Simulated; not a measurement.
# Ta4O: tests of the settings, part 2 of 2

Aim, for Ta4O: test the length of the Broyden history, then test the mixing preconditioner.

DFT PBEsol, scalar-relativistic, plane waves, PAW. Earlier steps stand in the parts before.

### 7 Summary: the length of the Broyden history

All start from plain superposed atomic densities. The mixer is switched to Broyden's for this series.

```tsv
length of the Broyden history	converged	SCF cycles	energy above the lowest (meV/atom)	CPU time
2	yes	11	0.00	22 s
5	yes	10	0.00	21 s
8	yes	11	0.00	21 s
16	yes	11	0.00	21 s
```

CPU times come from a shared host, so they are rough.

Residual dr2 (eV) at cycles 1, 3, 5 and 9:

```tsv
length of the Broyden history	1	3	5	9
2	2.1e+01	3.0e-01	4.9e-03	6.0e-07
5	2.1e+01	3.0e-01	5.5e-03	8.1e-07
8	2.1e+01	3.0e-01	5.5e-03	1.5e-06
16	2.1e+01	3.0e-01	5.5e-03	1.5e-06
```

### 8 Mixing preconditioner: kerker

input.yaml reads:

```yaml
crystal:
  lattice:
    - [3.257497, 0.0, 0.0]
    - [0.0, 3.257497, 0.0]
    - [0.0, 0.0, 7.409341]
  atoms:
    - { symbol: Ta, position: [0.0, 0.0, 0.5] }
    - { symbol: Ta, position: [0.5, 0.5, 0.783158] }
    - { symbol: Ta, position: [0.5, 0.5, 0.216842] }
    - { symbol: Ta, position: [0.0, 0.0, 0.0] }
    - { symbol: O, position: [0.5, 0.5, 0.5] }
basis:
  ecutwfc: 420
kpoints:
  mp_grid: { grid: [12, 12, 6] }
hamiltonian:
  xc: pbesol
scf:
  occupations: { method: gaussian, width: 0.1 }
  mixing: { preconditioner: kerker }
  max_iter: 120
  lower_state_search: "off"
  initial_density: { chi_scale: 0, normalization: atom }
output:
  forces: true
  stress: true
  eigenvalues: true
```

Started as:

```sh
$ dft run input.yaml --threads 1 --pin off --max-ram 2560MiB --backend cpu --events-out ev --progress --plain --runs-dir out
```

Standard output, shortened:

```text
Warning: RAYON_NUM_THREADS=1 ignored (pool sized by the plan → 1); use --threads N
[...]
Pseudopotentials: kind: paw
Pseudopotential: Ta, paw, valence charge 13, recommended cutoff 420 eV (normal), Ta.paw
Pseudopotential: O, paw, valence charge 6, recommended cutoff 420 eV (normal), O.paw
Functional definition: PBEsol
[...]
Crystal: 5 atoms, lattice volume = 78.623 Å³
Basis set: ecut = 420 eV, 1569 PW (Γ), exchange–correlation on 48×48×100 points (8 copies of the dense FFT grid, shifted against one another)
Bands: 35, of which v1, the nominal top of the filled ones, is band 29 counted from 1 (28 counted from 0)
Symmetry: 16 space group operations
Space group: P4/mmm (ITA 123), of the structure as read, at distance tolerance 4.3e-5 Å
k-points: 112 of 864
[...]
SCF iter   1: F=—  HF=-39790.013511 eV  |F-HF|=—  |Δ(HF+E_count)|=         —  Δρ=7.98e-2  dr2=2.12e1  ethr=3.10e-3  ⟨swp⟩=4.5  Hψ=15275  notcnv=0
[...]
SCF iter  10: F=-39787.380861 eV  HF=-39787.380861 eV  |F-HF|=6.25e-9  |Δ(HF+E_count)|=   3.89e-8  Δρ=1.98e-6  dr2=7.61e-9  ethr=1.72e-10  ⟨swp⟩=11.3  Hψ=16101  notcnv=0
[...]
SCF converged after 10 iterations
Free energy (F): -39787.380861 eV
[...]
E sigma→0 (E₀):  -39787.376402 eV
Entropy (-TS):   -0.008918 eV (-1.784 meV/atom)
Fermi energy:    18.587596 eV
[...]
--- Forces (eV/Å), atoms counted from 1 ---
  atom   1  Ta     0.00000000     0.00000000     0.00000000
  atom   2  Ta     0.00000000     0.00000000    -0.09416469
  atom   3  Ta     0.00000000     0.00000000     0.09416469
  atom   4  Ta     0.00000000     0.00000000     0.00000000
  atom   5  O      0.00000000     0.00000000     0.00000000
[...]
--- Stress (GPa, compression-positive) ---
       -7.944711       0.000000       0.000000
        0.000000      -7.944711       0.000000
        0.000000       0.000000      -8.600791
  P = ⅓ Tr σ = -8.1634 GPa (-81.634 kbar)
--- Band table (eV; the first three rows and the last of 112) ---
[...]
```

Run time: 20 s. Hardware: 1 thread of Arm Neoverse V1, shared host; peak memory 0.45 GiB.

Result: -7957.4753 eV/atom at zero smearing, pressure -8.16 GPa, largest force 0.094 eV/Å and no gap on the mesh.

### 9 Mixing preconditioner set to ldos

Changes to input.yaml since step 8:

```diff
@@ -19,3 +19,3 @@
   occupations: { method: gaussian, width: 0.1 }
-  mixing: { preconditioner: kerker }
+  mixing: { preconditioner: ldos }
   max_iter: 120
```

Started as:

```sh
$ dft run input.yaml --threads 1 --pin off --max-ram 2560MiB --backend cpu --events-out ev --progress --plain --runs-dir out
```

Standard output, shortened:

```text
Warning: RAYON_NUM_THREADS=1 ignored (pool sized by the plan → 1); use --threads N
[...]
[... 4 set-up lines as earlier in the session ...]
[...]
Crystal: 5 atoms, lattice volume = 78.623 Å³
Basis set: ecut = 420 eV, 1569 PW (Γ), exchange–correlation on 48×48×100 points (8 copies of the dense FFT grid, shifted against one another)
Bands: 35, of which v1, the nominal top of the filled ones, is band 29 counted from 1 (28 counted from 0)
[... 2 set-up lines as earlier in the session ...]
k-points: 112 of 864
[...]
SCF iter   1: F=—  HF=-39790.013511 eV  |F-HF|=—  |Δ(HF+E_count)|=         —  Δρ=7.98e-2  dr2=2.12e1  ethr=3.10e-3  ⟨swp⟩=4.5  Hψ=15275  notcnv=0
[...]
SCF iter   9: F=-39787.380861 eV  HF=-39787.380861 eV  |F-HF|=6.68e-8  |Δ(HF+E_count)|=   6.63e-8  Δρ=6.47e-6  dr2=7.59e-8  ethr=1.72e-10  ⟨swp⟩=10.9  Hψ=19658  notcnv=0
[...]
SCF converged after 9 iterations
Free energy (F): -39787.380861 eV
[...]
E sigma→0 (E₀):  -39787.376402 eV
Entropy (-TS):   -0.008918 eV (-1.784 meV/atom)
Fermi energy:    18.587580 eV
[...]
--- Forces (eV/Å), atoms counted from 1 ---
  atom   1  Ta     0.00000000     0.00000000     0.00000000
  atom   2  Ta     0.00000000     0.00000000    -0.09434584
  atom   3  Ta     0.00000000     0.00000000     0.09434584
  atom   4  Ta     0.00000000     0.00000000     0.00000000
  atom   5  O      0.00000000     0.00000000     0.00000000
[...]
--- Stress (GPa, compression-positive) ---
       -7.944851       0.000000       0.000000
        0.000000      -7.944851       0.000000
        0.000000       0.000000      -8.599378
  P = ⅓ Tr σ = -8.1630 GPa (-81.630 kbar)
--- Band table (eV; the first three rows and the last of 112) ---
[...]
```

It took 22 s on 1 thread of Arm Neoverse V1, shared host; peak memory 0.46 GiB.

Result: -7957.4753 eV/atom at zero smearing, pressure -8.16 GPa, largest force 0.094 eV/Å and no gap on the mesh.

### 10 Mixing preconditioner set to local-kerker

Changes to input.yaml since step 9:

```diff
@@ -19,3 +19,3 @@
   occupations: { method: gaussian, width: 0.1 }
-  mixing: { preconditioner: ldos }
+  mixing: { preconditioner: local_kerker }
   max_iter: 120
```

Started as:

```sh
$ dft run input.yaml --threads 1 --pin off --max-ram 2560MiB --backend cpu --events-out ev --progress --plain --runs-dir out
```

Standard output, shortened:

```text
Warning: RAYON_NUM_THREADS=1 ignored (pool sized by the plan → 1); use --threads N
[...]
[... 4 set-up lines as earlier in the session ...]
[...]
Crystal: 5 atoms, lattice volume = 78.623 Å³
Basis set: ecut = 420 eV, 1569 PW (Γ), exchange–correlation on 48×48×100 points (8 copies of the dense FFT grid, shifted against one another)
Bands: 35, of which v1, the nominal top of the filled ones, is band 29 counted from 1 (28 counted from 0)
[... 2 set-up lines as earlier in the session ...]
k-points: 112 of 864
[...]
SCF iter   1: F=—  HF=-39790.013511 eV  |F-HF|=—  |Δ(HF+E_count)|=         —  Δρ=7.98e-2  dr2=2.12e1  ethr=3.10e-3  ⟨swp⟩=4.5  Hψ=15275  notcnv=0
[...]
SCF iter  10: F=-39787.380861 eV  HF=-39787.380861 eV  |F-HF|=6.84e-10  |Δ(HF+E_count)|=   6.77e-9  Δρ=9.48e-7  dr2=8.79e-10  ethr=1.72e-10  ⟨swp⟩=11.5  Hψ=16144  notcnv=0
[...]
SCF converged after 10 iterations
Free energy (F): -39787.380861 eV
[...]
E sigma→0 (E₀):  -39787.376402 eV
Entropy (-TS):   -0.008918 eV (-1.784 meV/atom)
Fermi energy:    18.587592 eV
[...]
--- Forces (eV/Å), atoms counted from 1 ---
  atom   1  Ta    -0.00000000    -0.00000000     0.00000000
  atom   2  Ta     0.00000000     0.00000000    -0.09416419
  atom   3  Ta     0.00000000     0.00000000     0.09416419
  atom   4  Ta    -0.00000000     0.00000000     0.00000000
  atom   5  O      0.00000000     0.00000000     0.00000000
[...]
--- Stress (GPa, compression-positive) ---
       -7.944804       0.000000       0.000000
        0.000000      -7.944804       0.000000
        0.000000       0.000000      -8.600601
  P = ⅓ Tr σ = -8.1634 GPa (-81.634 kbar)
--- Band table (eV; the first three rows and the last of 112) ---
[...]
```

Wall time 21 s (1 thread of Arm Neoverse V1, shared host); peak memory 0.45 GiB.

This run gives -7957.4753 eV/atom at zero smearing, pressure -8.16 GPa, largest force 0.094 eV/Å and no gap on the mesh.

### 11 Mixing preconditioner: resta

Changes to input.yaml since step 10:

```diff
@@ -19,3 +19,3 @@
   occupations: { method: gaussian, width: 0.1 }
-  mixing: { preconditioner: local_kerker }
+  mixing: { preconditioner: resta, eps_inf: 10 }
   max_iter: 120
```

Started as:

```sh
$ dft run input.yaml --threads 1 --pin off --max-ram 2560MiB --backend cpu --events-out ev --progress --plain --runs-dir out
```

Standard output, shortened:

```text
Warning: RAYON_NUM_THREADS=1 ignored (pool sized by the plan → 1); use --threads N
[...]
[... 4 set-up lines as earlier in the session ...]
[...]
Crystal: 5 atoms, lattice volume = 78.623 Å³
Basis set: ecut = 420 eV, 1569 PW (Γ), exchange–correlation on 48×48×100 points (8 copies of the dense FFT grid, shifted against one another)
Bands: 35, of which v1, the nominal top of the filled ones, is band 29 counted from 1 (28 counted from 0)
[... 2 set-up lines as earlier in the session ...]
k-points: 112 of 864
[...]
SCF iter   1: F=—  HF=-39790.013511 eV  |F-HF|=—  |Δ(HF+E_count)|=         —  Δρ=7.98e-2  dr2=2.12e1  ethr=3.10e-3  ⟨swp⟩=4.5  Hψ=15275  notcnv=0
[...]
SCF iter  10: F=-39787.380861 eV  HF=-39787.380861 eV  |F-HF|=1.03e-9  |Δ(HF+E_count)|=   2.00e-8  Δρ=1.51e-6  dr2=1.48e-9  ethr=1.72e-10  ⟨swp⟩=11.4  Hψ=16191  notcnv=0
[...]
SCF converged after 10 iterations
Free energy (F): -39787.380861 eV
[...]
E sigma→0 (E₀):  -39787.376402 eV
Entropy (-TS):   -0.008918 eV (-1.784 meV/atom)
Fermi energy:    18.587587 eV
[...]
--- Forces (eV/Å), atoms counted from 1 ---
  atom   1  Ta    -0.00000000     0.00000000     0.00000000
  atom   2  Ta     0.00000000     0.00000000    -0.09419610
  atom   3  Ta     0.00000000     0.00000000     0.09419610
  atom   4  Ta    -0.00000000     0.00000000     0.00000000
  atom   5  O      0.00000000     0.00000000     0.00000000
[...]
--- Stress (GPa, compression-positive) ---
       -7.944811       0.000000       0.000000
        0.000000      -7.944811       0.000000
        0.000000       0.000000      -8.600460
  P = ⅓ Tr σ = -8.1634 GPa (-81.634 kbar)
--- Band table (eV; the first three rows and the last of 112) ---
[...]
```

It took 21 s on 1 thread of Arm Neoverse V1, shared host; peak memory 0.45 GiB.

This run gives -7957.4753 eV/atom at zero smearing, pressure -8.16 GPa, largest force 0.094 eV/Å and no gap on the mesh.

### 12 The sweep of the mixing preconditioner side by side

All start from plain superposed atomic densities.

```tsv
mixing preconditioner	converged	SCF cycles	energy above the lowest (meV/atom)	CPU time
kerker	yes	10	0.00	20 s
ldos	yes	9	0.00	22 s
local-kerker	yes	10	0.00	21 s
resta	yes	10	0.00	21 s
```

CPU times come from a shared host, so they are rough.

Residual dr2 (eV) at cycles 1, 3, 5 and 9:

```tsv
mixing preconditioner	1	3	5	9
kerker	2.1e+01	3.0e-01	6.3e-03	2.2e-07
ldos	2.1e+01	4.6e+00	2.8e-03	7.6e-08
local-kerker	2.1e+01	3.4e-01	6.6e-03	1.9e-07
resta	2.1e+01	3.4e-01	6.0e-03	1.4e-07
```

### 13 Results

What follows sums up all 2 parts.

| quantity | value |
| --- | --- |
| fewest cycles, length of the Broyden history | 10 with 5 |
| fewest cycles, mixing preconditioner | 9 with ldos |

**Reading.** Cycles by length of the Broyden history: 10 for 5, up to 11 for 2, 8 and 16. A difference of one cycle can be an accident of the threshold. All converged runs end on the same energy: here the setting changes the path, not the answer. For the mixing preconditioner, the fewest cycles, 9, come with ldos; the most, 10, with kerker, local-kerker and resta. The listed cell is far from this method's equilibrium (-8.2 GPa, forces up to 0.09 eV/Å), so its values are not those of the relaxed crystal. The runs treat Ta without spin-orbit coupling.
